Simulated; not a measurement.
# GaAs: band edges up the ladder, part 2 of 2

How do gap and band edges of GaAs move from rung to rung, and at what price?

DFT PBEsol, scalar-relativistic, plane waves, PAW. Earlier steps stand in the parts before. Steps at another level of theory say so in their titles or inputs.

### Step 4. The run at r2SCAN

Input file input.yaml:

```yaml
crystal:
  lattice:
    - [3.989078092, 0.0, 0.0]
    - [-1.994539046, 3.4546429653, 0.0]
    - [0.0, 0.0, 6.5763360088]
  atoms:
    - { symbol: Ga, position: [0.3333333333, 0.6666666667, 0.9999931741] }
    - { symbol: Ga, position: [0.6666666667, 0.3333333333, 0.4999931741] }
    - { symbol: As, position: [0.3333333333, 0.6666666667, 0.3740068259] }
    - { symbol: As, position: [0.6666666667, 0.3333333333, 0.8740068259] }
basis:
  ecutwfc: 500
kpoints:
  mp_grid: { grid: [12, 12, 6] }
  band_path:
    path:
      - [0.0, 0.0, 0.0]
      - [0.5, 0.0, 0.0]
      - [0.3333333333, 0.3333333333, 0.0]
      - [0.0, 0.0, 0.5]
      - [0.5, 0.0, 0.5]
      - [0.3333333333, 0.3333333333, 0.5]
    npoints: 1
hamiltonian:
  xc: r2scan
scf:
  occupations: { method: gaussian, width: 0.02 }
  n_extra_bands: 5
output:
  forces: true
  stress: true
  eigenvalues: true
  write_density: true
  write_potential: true
  elf: true
  volumetric_format: npy
```

Started as:

```
$ dft run input.yaml --threads 2 --pin off --max-ram 5120MiB --backend cpu --events-out ev --progress --plain --runs-dir out
```

What it wrote:

```text
Warning: RAYON_NUM_THREADS=2 ignored (pool sized by the plan → 2); use --threads N
scf.n_extra_bands = 5 over 28 filled bands (N_el = 56.0): the run solves 33 bands
Engine: dft, aarch64-unknown-linux-gnu
Pseudopotentials: kind: paw
Pseudopotential: Ga, paw, valence charge 13, recommended cutoff 500 eV (meta_gga), Ga.paw
Pseudopotential: As, paw, valence charge 15, recommended cutoff 500 eV (meta_gga), As.paw
Functional definition: r2SCAN
  parameter k0 = 0.174
  parameter k1 = 0.065
  parameter a1 = 4.9479
  exchange = r2scan_x(k0 = k0, k1 = k1, a1 = a1)
  correlation = r2scan_c
Crystal: 4 atoms, lattice volume = 90.627 Å³
Basis set: ecut = 500 eV, 2309 PW (Γ), exchange–correlation on 120×120×192 points (64 copies of the dense FFT grid, shifted against one another)
Bands: 33, of which v1, the nominal top of the filled ones, is band 28 counted from 1 (27 counted from 0)
Symmetry: 12 space group operations
Space group: P63mc (ITA 186), of the structure as read, at distance tolerance 4.5e-5 Å
k-points: 76 of 864 (time reversal used)
Non-local potential: Ga, projectors of the file, l = 0: 2, l = 1: 2, l = 2: 3, l = 3: 1
Non-local potential: As, projectors of the file, l = 0: 2, l = 1: 2, l = 2: 3, l = 3: 1
PAW form: soft (Blöchl's): semilocal exchange-correlation on the pseudo side does not see the compensation charge
PAW frozen core: Ga, regenerated for the run's functional (the file was generated under x = pbe(κ = 0.804, μ = 0.2195149727645171), c = pbe(β = 0.06672455060314922))
PAW frozen core: As, regenerated for the run's functional (the file was generated under x = pbe(κ = 0.804, μ = 0.2195149727645171), c = pbe(β = 0.06672455060314922))
PAW one-centre angular grid: Ga, 590 points (default); XC on 160 Gauss nodes
PAW one-centre angular grid: As, 590 points (default); XC on 160 Gauss nodes
Initial density: superposition of atomic densities (neutral atoms: chi_scale 0, normalization atom), corrected by the library's trained network
Initial wavefunctions: pseudopotential atomic-orbital guess
Functional: x = r2scan, c = r2scan; τ floored in thin density (d = 2e-4 eV/Å³)
SCF iter   1: F=—  HF=-17311.449516 eV  |F-HF|=—  |Δ(HF+E_count)|=         —  Δρ=8.07e-3  dr2=2.20e-2  dr2_τ=8.84e-3  ethr=1.77e-3  ⟨swp⟩=6.1  Hψ=9384  notcnv=0
preconditioner: auto → Resta (q_TF=auto, 2.518 Å⁻¹)  ε∞=3.4  [insulator: Δε(μ)=0.934 eV  Ē_g=15.033 eV  σ=0.020 eV  W_gap=1.00  n_scr=22 (ndim 8)  ℏωp=23.4 eV  f_vac=0.083  D(μ)=0.00/eV (n_scr^D=0)  ε∞_Penn≈3.4]
SCF iter   2: F=—  HF=-17311.468545 eV  |F-HF|=—  |Δ(HF+E_count)|=   1.90e-2  Δρ=2.08e-3  dr2=2.19e-3  dr2_τ=7.73e-5  ethr=3.93e-5  ⟨swp⟩=3.0  Hψ=5841  notcnv=0  defer=76
SCF iter   3: F=—  HF=-17311.468301 eV  |F-HF|=—  |Δ(HF+E_count)|=   2.45e-4  Δρ=1.81e-3  dr2=1.24e-3  dr2_τ=7.01e-6  ethr=3.92e-6  ⟨swp⟩=2.0  Hψ=4082  notcnv=0  defer=76
SCF iter   4: F=—  HF=-17311.468552 eV  |F-HF|=—  |Δ(HF+E_count)|=   2.51e-4  Δρ=2.84e-4  dr2=5.48e-5  dr2_τ=1.24e-6  ethr=2.21e-6  ⟨swp⟩=3.0  Hψ=4737  notcnv=0  defer=76
SCF iter   5: F=—  HF=-17311.468527 eV  |F-HF|=—  |Δ(HF+E_count)|=   2.44e-5  Δρ=9.42e-5  dr2=5.43e-6  dr2_τ=1.74e-7  ethr=9.78e-8  ⟨swp⟩=2.0  Hψ=4560  notcnv=0  defer=76
SCF iter   6: F=—  HF=-17311.468534 eV  |F-HF|=—  |Δ(HF+E_count)|=   6.50e-6  Δρ=3.51e-5  dr2=1.40e-6  dr2_τ=1.35e-8  ethr=9.69e-9  ⟨swp⟩=2.0  Hψ=3797  notcnv=0  defer=76
SCF iter   7: F=—  HF=-17311.468535 eV  |F-HF|=—  |Δ(HF+E_count)|=   1.07e-6  Δρ=9.10e-6  dr2=1.18e-7  dr2_τ=4.83e-10  ethr=2.51e-9  ⟨swp⟩=2.0  Hψ=3040  notcnv=0  defer=76
SCF iter   8: F=-17311.468535 eV  HF=-17311.468535 eV  |F-HF|=1.42e-10  |Δ(HF+E_count)|=   2.01e-8  Δρ=8.81e-7  dr2=8.21e-10  dr2_τ=9.24e-12  ethr=1.79e-10  ⟨swp⟩=12.8  Hψ=15810  notcnv=0
SCF 1 converged in 8 iterations: F = -17311.468535 eV  dr2 = 8.21e-10
NSCF: frozen V_eff on 6 k-points
SCF converged after 8 iterations
Free energy (F): -17311.468535 eV
Harris-Foulkes:  -17311.468535 eV  (|F-HF|=1.42e-10)
Internal energy: -17311.468535 eV  (E = F + TS)
E sigma→0 (E₀):  -17311.468535 eV
Fermi energy:    8.496561 eV
--- Per-component energies (eV) ---
  E_band       = -664.127383
  E_kinetic    = 437.116698
  E_local      = -7861.656986  (includes V_loc(G=0)·N_el)
  E_nonlocal   = -485.705955
  E_hartree    = 3965.177053
  E_xc         = -273.186054
  E_vxc        = -287.772609  (∫ρ·V_xc dr)
  E_paw        = -7704.136207  (= ΣΔE_a)
  E_vpaw       = -411.477246  (= ΣTr[D̂ρ^β])
  E_aug_tail   = -0.000088  (compensation charges beyond the density's cutoff)
  E_vtau       = 15.016306  (kinetic-family band-sum trace: ∫τ·v_τ [+ j·A + Jᵃ·Aᵃ] dr)
  E_ewald      = -5384.856041
  E_core_change = -4.220955  (= ΣΔE_core)
  E_smearing   = -0.000000  (= −TS)
  E_closure    = 0.000000  (closes the sum)
  Σ components = -17311.468535   (vs F -17311.468535, Δ=0.00e0)
--- Forces (eV/Å), atoms counted from 1 ---
  atom   1  Ga    -0.00000000     0.00000000     0.00681551
  atom   2  Ga     0.00000000    -0.00000000     0.00681551
  atom   3  As    -0.00000000     0.00000000    -0.00681705
  atom   4  As     0.00000000     0.00000000    -0.00681705
  max |Σ_I F_I| component: 3.09e-6 eV/Å
--- Stress (GPa, compression-positive) ---
        0.276685       0.000000       0.000000
        0.000000       0.276685      -0.000000
       -0.000000      -0.000000       0.334264
  P = ⅓ Tr σ = 0.2959 GPa (2.959 kbar)
--- Band table (eV; the first three rows and the last of 76) ---
  k-point 0: bands = ["-27.8849", "-27.8846", "-27.8820", "-27.8820", "-27.8815", "-27.8815", "-27.8706", "-27.8706", "-27.8698", "-27.8698", "-7.4213", "-7.3333", "-7.3300", "-7.3300", "-7.3158", "-7.3158", "-7.2518", "-7.2518", "-7.2392", "-7.2392", "-5.2976", "-3.4698", "1.0911", "6.6968", "6.6968", "7.8099", "7.9960", "7.9960", "8.9968", "9.0859", "11.7865", "11.7865", "12.1752"]
  k-point 1: bands = ["-27.8849", "-27.8846", "-27.8820", "-27.8820", "-27.8816", "-27.8816", "-27.8705", "-27.8705", "-27.8699", "-27.8699", "-7.4161", "-7.3401", "-7.3292", "-7.3292", "-7.3169", "-7.3169", "-7.2508", "-7.2508", "-7.2398", "-7.2398", "-5.2126", "-3.6659", "1.4541", "6.6879", "6.7653", "6.7653", "7.8807", "7.8807", "9.1756", "9.8760", "11.8985", "11.8985", "12.1515"]
  k-point 2: bands = ["-27.8848", "-27.8847", "-27.8819", "-27.8819", "-27.8817", "-27.8817", "-27.8704", "-27.8704", "-27.8700", "-27.8700", "-7.4014", "-7.3578", "-7.3269", "-7.3269", "-7.3198", "-7.3198", "-7.2482", "-7.2482", "-7.2418", "-7.2418", "-4.9650", "-4.1070", "2.3904", "5.1421", "6.9619", "6.9619", "7.5955", "7.5955", "9.4378", "10.2063", "12.2020", "12.2020", "12.8609"]
  k-point 75: bands = ["-27.8840", "-27.8840", "-27.8815", "-27.8815", "-27.8813", "-27.8813", "-27.8699", "-27.8699", "-27.8699", "-27.8699", "-7.4363", "-7.4363", "-7.2992", "-7.2992", "-7.2976", "-7.2976", "-7.2486", "-7.2486", "-7.2482", "-7.2482", "-2.8384", "-2.8384", "1.0873", "1.0873", "4.0198", "4.0198", "6.1711", "6.1711", "10.4145", "10.4145", "13.0810", "13.0810", "14.6962"]
```

It took 26 s on 2 threads of Arm Neoverse V2, shared host; peak memory 0.61 GiB.

Levels at named points, in eV from the top of the last band filled by count:

```tsv
point	band 26	band 27	band 28	band 29	band 30	band 31
Γ	-0.19	0.00	0.00	1.00	1.09	3.79
M	-2.83	-2.48	-1.27	1.61	2.70	4.09
K	-3.16	-3.16	-2.92	2.47	5.15	5.15
A	-0.74	-0.74	-0.74	1.84	1.84	4.64
L	-2.28	-2.18	-2.18	1.60	1.60	3.27
H	-3.98	-1.82	-1.82	2.42	2.42	5.08
```

### Step 5. The run at PBEsol, spin-orbit coupling

Changes to input.yaml since step 4:

```diff
@@ -11,3 +11,3 @@
 basis:
-  ecutwfc: 500
+  ecutwfc: 420
 kpoints:
@@ -24,13 +24,10 @@
 hamiltonian:
-  xc: r2scan
+  xc: pbesol
 scf:
   occupations: { method: gaussian, width: 0.02 }
-  n_extra_bands: 5
+  n_extra_bands: 10
 output:
-  forces: true
-  stress: true
   eigenvalues: true
-  write_density: true
-  write_potential: true
-  elf: true
-  volumetric_format: npy
+magnetization:
+  noncollinear: true
+  spin_orbit: true
```

Started as:

```
$ dft run input.yaml --threads 2 --pin off --max-ram 5120MiB --backend cpu --events-out ev --progress --plain --runs-dir out
```

What it wrote:

```text
Warning: RAYON_NUM_THREADS=2 ignored (pool sized by the plan → 2); use --threads N
scf.n_extra_bands = 10 over 56 filled bands (N_el = 56.0): the run solves 66 bands
[... 1 set-up line as earlier in the session ...]
Pseudopotentials: kind: paw_fr
Pseudopotential: Ga, paw_fr, valence charge 13, recommended cutoff 420 eV (normal), Ga.paw#standard-fr
Pseudopotential: As, paw_fr, valence charge 15, recommended cutoff 420 eV (normal), As.paw#standard-fr
[... 3 set-up lines as earlier in the session ...]
non-collinear run that drives no moment, with spin-orbit: no starting moment large enough to seed its density (crystal.atoms[].spin), no starting occupations that ask for one, no magnetisation constraint and no magnetic field, so the semilocal B_xc is pinned to zero
Crystal: 4 atoms, lattice volume = 90.627 Å³
Basis set: ecut = 420 eV, 1761 PW (Γ)
Bands: 66, of which v1, the nominal top of the filled ones, is band 56 counted from 1 (55 counted from 0)
Symmetry: 12 space group operations + 12 with time reversal
Magnetic group: BNS 186.204 (UNI 1434), of the structure as read, at distance tolerance 4.5e-5 Å
k-points: 76 of 864 (time reversal used)
Projection manifold: j_resolved (fully-relativistic pseudo-atomic orbitals)
Non-local potential: Ga, projectors of the file, l = 0: 2, l = 1: 4, l = 2: 6, l = 3: 2
Non-local potential: As, projectors of the file, l = 0: 2, l = 1: 4, l = 2: 6, l = 3: 2
[... 5 set-up lines as earlier in the session ...]
Initial density: superposition of atomic densities (chi_scale 0.1, normalization cell, long waves kept (reshape's long-wave potential 0.00 eV rms))
[... 2 set-up lines as earlier in the session ...]
SCF iter   1: F=—  HF=-17114.270931 eV  |F-HF|=—  |Δ(HF+E_count)|=         —  Δρ=3.77e-2  dr2=8.10e-1  dr2_m=0.00e0 (ungated)  ethr=3.10e-3  |M|=0.00e0 ∫|m|=0.00e0 μB  |m|>n=0.0e0 m-floor=0.0e0 τ_xc=0.0e0  β_m=0.30  ⟨swp⟩=6.8  Hψ=21230  notcnv=0
preconditioner: auto → Resta (q_TF=auto, 2.518 Å⁻¹)  ε∞=3.6  [insulator: Δε(μ)=0.344 eV  Ē_g=14.438 eV  σ=0.020 eV  W_gap=1.00  n_scr=22 (ndim 8)  ℏωp=23.4 eV  f_vac=0.015  D(μ)=0.00/eV (n_scr^D=0)  ε∞_Penn≈3.6]
spin=Noncollinear: Resta preconditioning applied to the charge; magnetization (m_x, m_y, m_z) channels mix plain (no charge-response kernel on spin).
SCF iter   2: F=—  HF=-17114.185611 eV  |F-HF|=—  |Δ(HF+E_count)|=   8.53e-2  Δρ=2.75e-2  dr2=4.68e-1  dr2_m=0.00e0 (ungated)  ethr=1.45e-3  |M|=0.00e0 ∫|m|=0.00e0 μB  |m|>n=0.0e0 m-floor=0.0e0 τ_xc=0.0e0  β_m=0.65  ⟨swp⟩=1.4  Hψ=5852  notcnv=0  defer=254
SCF iter   3: F=—  HF=-17114.076761 eV  |F-HF|=—  |Δ(HF+E_count)|=   1.09e-1  Δρ=3.27e-3  dr2=1.18e-2  dr2_m=0.00e0 (ungated)  ethr=8.36e-4  |M|=0.00e0 ∫|m|=0.00e0 μB  |m|>n=0.0e0 m-floor=0.0e0 τ_xc=0.0e0  β_m=0.56  ⟨swp⟩=2.8  Hψ=7432  notcnv=0  defer=358
SCF iter   4: F=—  HF=-17114.068739 eV  |F-HF|=—  |Δ(HF+E_count)|=   8.02e-3  Δρ=1.87e-3  dr2=3.10e-3  dr2_m=0.00e0 (ungated)  ethr=2.11e-5  |M|=0.00e0 ∫|m|=0.00e0 μB  |m|>n=0.0e0 m-floor=0.0e0 τ_xc=0.0e0  β_m=0.78  ⟨swp⟩=2.0  Hψ=7796  notcnv=0  defer=358
SCF iter   5: F=—  HF=-17114.070810 eV  |F-HF|=—  |Δ(HF+E_count)|=   2.07e-3  Δρ=5.59e-4  dr2=3.57e-4  dr2_m=0.00e0 (ungated)  ethr=5.53e-6  |M|=0.00e0 ∫|m|=0.00e0 μB  |m|>n=0.0e0 m-floor=0.0e0 τ_xc=0.0e0  β_m=0.87  ⟨swp⟩=2.0  Hψ=6080  notcnv=0  defer=358
SCF iter   6: F=—  HF=-17114.071108 eV  |F-HF|=—  |Δ(HF+E_count)|=   2.98e-4  Δρ=1.23e-4  dr2=1.28e-5  dr2_m=0.00e0 (ungated)  ethr=6.38e-7  |M|=0.00e0 ∫|m|=0.00e0 μB  |m|>n=0.0e0 m-floor=0.0e0 τ_xc=0.0e0  β_m=0.78  ⟨swp⟩=2.0  Hψ=9072  notcnv=0  defer=358
SCF iter   7: F=—  HF=-17114.071113 eV  |F-HF|=—  |Δ(HF+E_count)|=   4.90e-6  Δρ=5.47e-5  dr2=2.31e-6  dr2_m=0.00e0 (ungated)  ethr=2.28e-8  |M|=0.00e0 ∫|m|=0.00e0 μB  |m|>n=0.0e0 m-floor=0.0e0 τ_xc=0.0e0  β_m=0.87  ⟨swp⟩=2.0  Hψ=9022  notcnv=0  defer=358
SCF iter   8: F=—  HF=-17114.071119 eV  |F-HF|=—  |Δ(HF+E_count)|=   5.74e-6  Δρ=1.20e-5  dr2=1.47e-7  dr2_m=0.00e0 (ungated)  ethr=4.12e-9  |M|=0.00e0 ∫|m|=0.00e0 μB  |m|>n=0.0e0 m-floor=0.0e0 τ_xc=0.0e0  β_m=0.93  ⟨swp⟩=2.0  Hψ=8920  notcnv=0  defer=358
SCF iter   9: F=-17114.071119 eV  HF=-17114.071119 eV  |F-HF|=2.98e-9  |Δ(HF+E_count)|=   3.21e-7  Δρ=1.91e-6  dr2=4.35e-9  dr2_m=0.00e0 (ungated)  ethr=1.79e-10  |M|=0.00e0 ∫|m|=0.00e0 μB  |m|>n=0.0e0 m-floor=0.0e0 τ_xc=0.0e0  ⟨swp⟩=8.0  Hψ=14703  notcnv=0
SCF 1 converged in 9 iterations: F = -17114.071119 eV  dr2 = 4.35e-9
NSCF: frozen V_eff on 6 k-points
SCF converged after 9 iterations
Magnetization: |M| = 0.0000 μB,  M = (+0.0000, +0.0000, +0.0000) μB
Absolute magnetization: 0.0000 μB (∫|m|)
  site 0: m = (+0.0000, +0.0000, +0.0000) μB, |m| = 0.0000 μB  (R = 1.01 Å)
  site 1: m = (+0.0000, +0.0000, +0.0000) μB, |m| = 0.0000 μB  (R = 1.01 Å)
  site 2: m = (+0.0000, +0.0000, +0.0000) μB, |m| = 0.0000 μB  (R = 1.01 Å)
  site 3: m = (+0.0000, +0.0000, +0.0000) μB, |m| = 0.0000 μB  (R = 1.01 Å)
Free energy (F): -17114.071119 eV
Harris-Foulkes:  -17114.071119 eV  (|F-HF|=2.98e-9)
Internal energy: -17114.071119 eV  (E = F + TS)
E sigma→0 (E₀):  -17114.071119 eV
Fermi energy:    8.377743 eV
--- Per-component energies (eV) ---
  E_band       = -634.301413
  E_kinetic    = 438.820908
  E_local      = -7861.008789  (includes V_loc(G=0)·N_el)
  E_nonlocal   = -483.606355
  E_hartree    = 3954.292828
  E_xc         = -294.431787
  E_vxc        = -274.782039  (∫ρ·V_xc dr)
  E_paw        = -7486.953243  (= ΣΔE_a)
  E_vpaw       = -362.312515  (= ΣTr[D̂ρ^β])
  E_aug_tail   = -0.000241  (compensation charges beyond the density's cutoff)
  E_ewald      = -5384.856041
  E_core_change = 3.671601  (= ΣΔE_core)
  E_smearing   = -0.000000  (= −TS)
  E_closure    = -0.000000  (closes the sum)
  Σ components = -17114.071119   (vs F -17114.071119, Δ=0.00e0)
--- Band table (eV; the first three rows and the last of 76) ---
  k-point 0: bands = ["-27.5793", "-27.5793", "-27.5786", "-27.5786", "-27.5764", "-27.5764", "-27.5762", "-27.5762", "-26.8547", "-26.8547", "-26.8543", "-26.8543", "-26.8487", "-26.8487", "-26.8479", "-26.8479", "-26.8473", "-26.8473", "-26.8472", "-26.8472", "-7.0454", "-7.0454", "-7.0220", "-7.0220", "-7.0199", "-7.0199", "-7.0143", "-7.0143", "-6.6091", "-6.6091", "-6.5919", "-6.5919", "-6.5598", "-6.5598", "-6.5466", "-6.5466", "-6.5436", "-6.5436", "-6.5229", "-6.5229", "-4.7290", "-4.7290", "-2.9792", "-2.9792", "1.3430", "1.3430", "6.7421", "6.7421", "6.9465", "6.9465", "7.7907", "7.7907", "8.1171", "8.1171", "8.2202", "8.2202", "8.5353", "8.5353", "8.7465", "8.7465", "11.4770", "11.4770", "11.6087", "11.6087", "11.9408", "11.9408"]
  k-point 1: bands = ["-27.5793", "-27.5793", "-27.5787", "-27.5787", "-27.5764", "-27.5764", "-27.5762", "-27.5762", "-26.8547", "-26.8547", "-26.8543", "-26.8543", "-26.8487", "-26.8487", "-26.8479", "-26.8479", "-26.8473", "-26.8473", "-26.8472", "-26.8472", "-7.0436", "-7.0436", "-7.0215", "-7.0215", "-7.0215", "-7.0215", "-7.0149", "-7.0149", "-6.6086", "-6.6086", "-6.5935", "-6.5935", "-6.5590", "-6.5590", "-6.5478", "-6.5478", "-6.5422", "-6.5422", "-6.5243", "-6.5243", "-4.6481", "-4.6481", "-3.1679", "-3.1679", "1.6906", "1.6906", "6.6856", "6.6856", "6.8075", "6.8075", "7.0131", "7.0131", "7.8827", "7.8827", "8.1057", "8.1057", "8.8345", "8.8345", "9.5208", "9.5208", "11.5867", "11.5867", "11.7159", "11.7159", "11.8879", "11.8879"]
  k-point 2: bands = ["-27.5791", "-27.5791", "-27.5788", "-27.5788", "-27.5763", "-27.5763", "-27.5762", "-27.5762", "-26.8546", "-26.8546", "-26.8544", "-26.8544", "-26.8485", "-26.8485", "-26.8481", "-26.8481", "-26.8473", "-26.8473", "-26.8472", "-26.8472", "-7.0386", "-7.0386", "-7.0258", "-7.0258", "-7.0202", "-7.0202", "-7.0164", "-7.0164", "-6.6066", "-6.6066", "-6.5978", "-6.5978", "-6.5568", "-6.5568", "-6.5507", "-6.5507", "-6.5384", "-6.5384", "-6.5281", "-6.5281", "-4.4121", "-4.4121", "-3.5914", "-3.5914", "2.5854", "2.5854", "5.2064", "5.2064", "6.9955", "6.9955", "7.2045", "7.2045", "7.6035", "7.6035", "7.8242", "7.8242", "9.0919", "9.0919", "9.8440", "9.8440", "11.8959", "11.8959", "12.0062", "12.0062", "12.4859", "12.4859"]
  k-point 75: bands = ["-27.5789", "-27.5789", "-27.5788", "-27.5788", "-27.5758", "-27.5758", "-27.5757", "-27.5757", "-26.8541", "-26.8541", "-26.8540", "-26.8540", "-26.8485", "-26.8485", "-26.8483", "-26.8483", "-26.8465", "-26.8465", "-26.8464", "-26.8464", "-7.0766", "-7.0766", "-7.0390", "-7.0390", "-7.0092", "-7.0092", "-6.9927", "-6.9927", "-6.6435", "-6.6435", "-6.5955", "-6.5955", "-6.5499", "-6.5499", "-6.5395", "-6.5395", "-6.5377", "-6.5377", "-6.5226", "-6.5226", "-2.3749", "-2.3749", "-2.3747", "-2.3747", "1.3124", "1.3124", "1.3593", "1.3593", "4.1656", "4.1656", "4.2337", "4.2337", "6.3201", "6.3201", "6.3643", "6.3643", "10.0746", "10.0746", "10.1109", "10.1109", "12.7058", "12.7058", "12.7788", "12.7788", "14.2071", "14.2071"]
```

Wall time 58 s (2 threads of Arm Neoverse V2, shared host); peak memory 1.1 GiB.

Levels at named points, in eV from the top of the last band filled by count:

```tsv
point	band 54	band 55	band 56	band 57	band 58	band 59
Γ	-0.10	0.00	0.00	0.32	0.32	0.53
M	-2.58	-1.34	-1.34	1.12	1.12	2.13
K	-3.21	-2.96	-2.96	1.99	1.99	4.41
A	-0.73	-0.73	-0.73	1.26	1.26	1.26
L	-2.21	-2.21	-2.21	1.09	1.09	1.09
H	-1.90	-1.86	-1.86	1.85	1.85	1.89
```

### Step 6. The ladder

```tsv
level	k mesh	gap (eV)	least direct gap (eV)	top at	bottom at	CPU time (s)
PBEsol	12×12×6	0.43	0.43	Γ	Γ	21
r2SCAN	12×12×6	1.00	1.00	Γ	Γ	53
PBEsol, spin-orbit coupling	12×12×6	0.32	0.32	Γ	Γ	110
```

Gaps are by band count over the mesh and the named points; a gap of 0 means that the bands overlap or touch.

### Step 7. Outcome

What follows sums up all 2 parts.

| quantity | value |
| --- | --- |
| gap, PBEsol | 0.43 eV, direct |
| gap, r2SCAN | 1.00 eV, direct |
| gap, PBEsol, spin-orbit coupling | 0.32 eV, direct |

What this shows: The gap runs from 0.32 eV (PBEsol, spin-orbit coupling) to 1.00 eV (r2SCAN). PBEsol, spin-orbit coupling took about 5.4 times the CPU time of PBEsol, on unlike meshes where the table says so.

The gaps are Kohn-Sham values of a semilocal functional, not quasiparticle or optical gaps. Such gaps usually fall short of the measured ones.
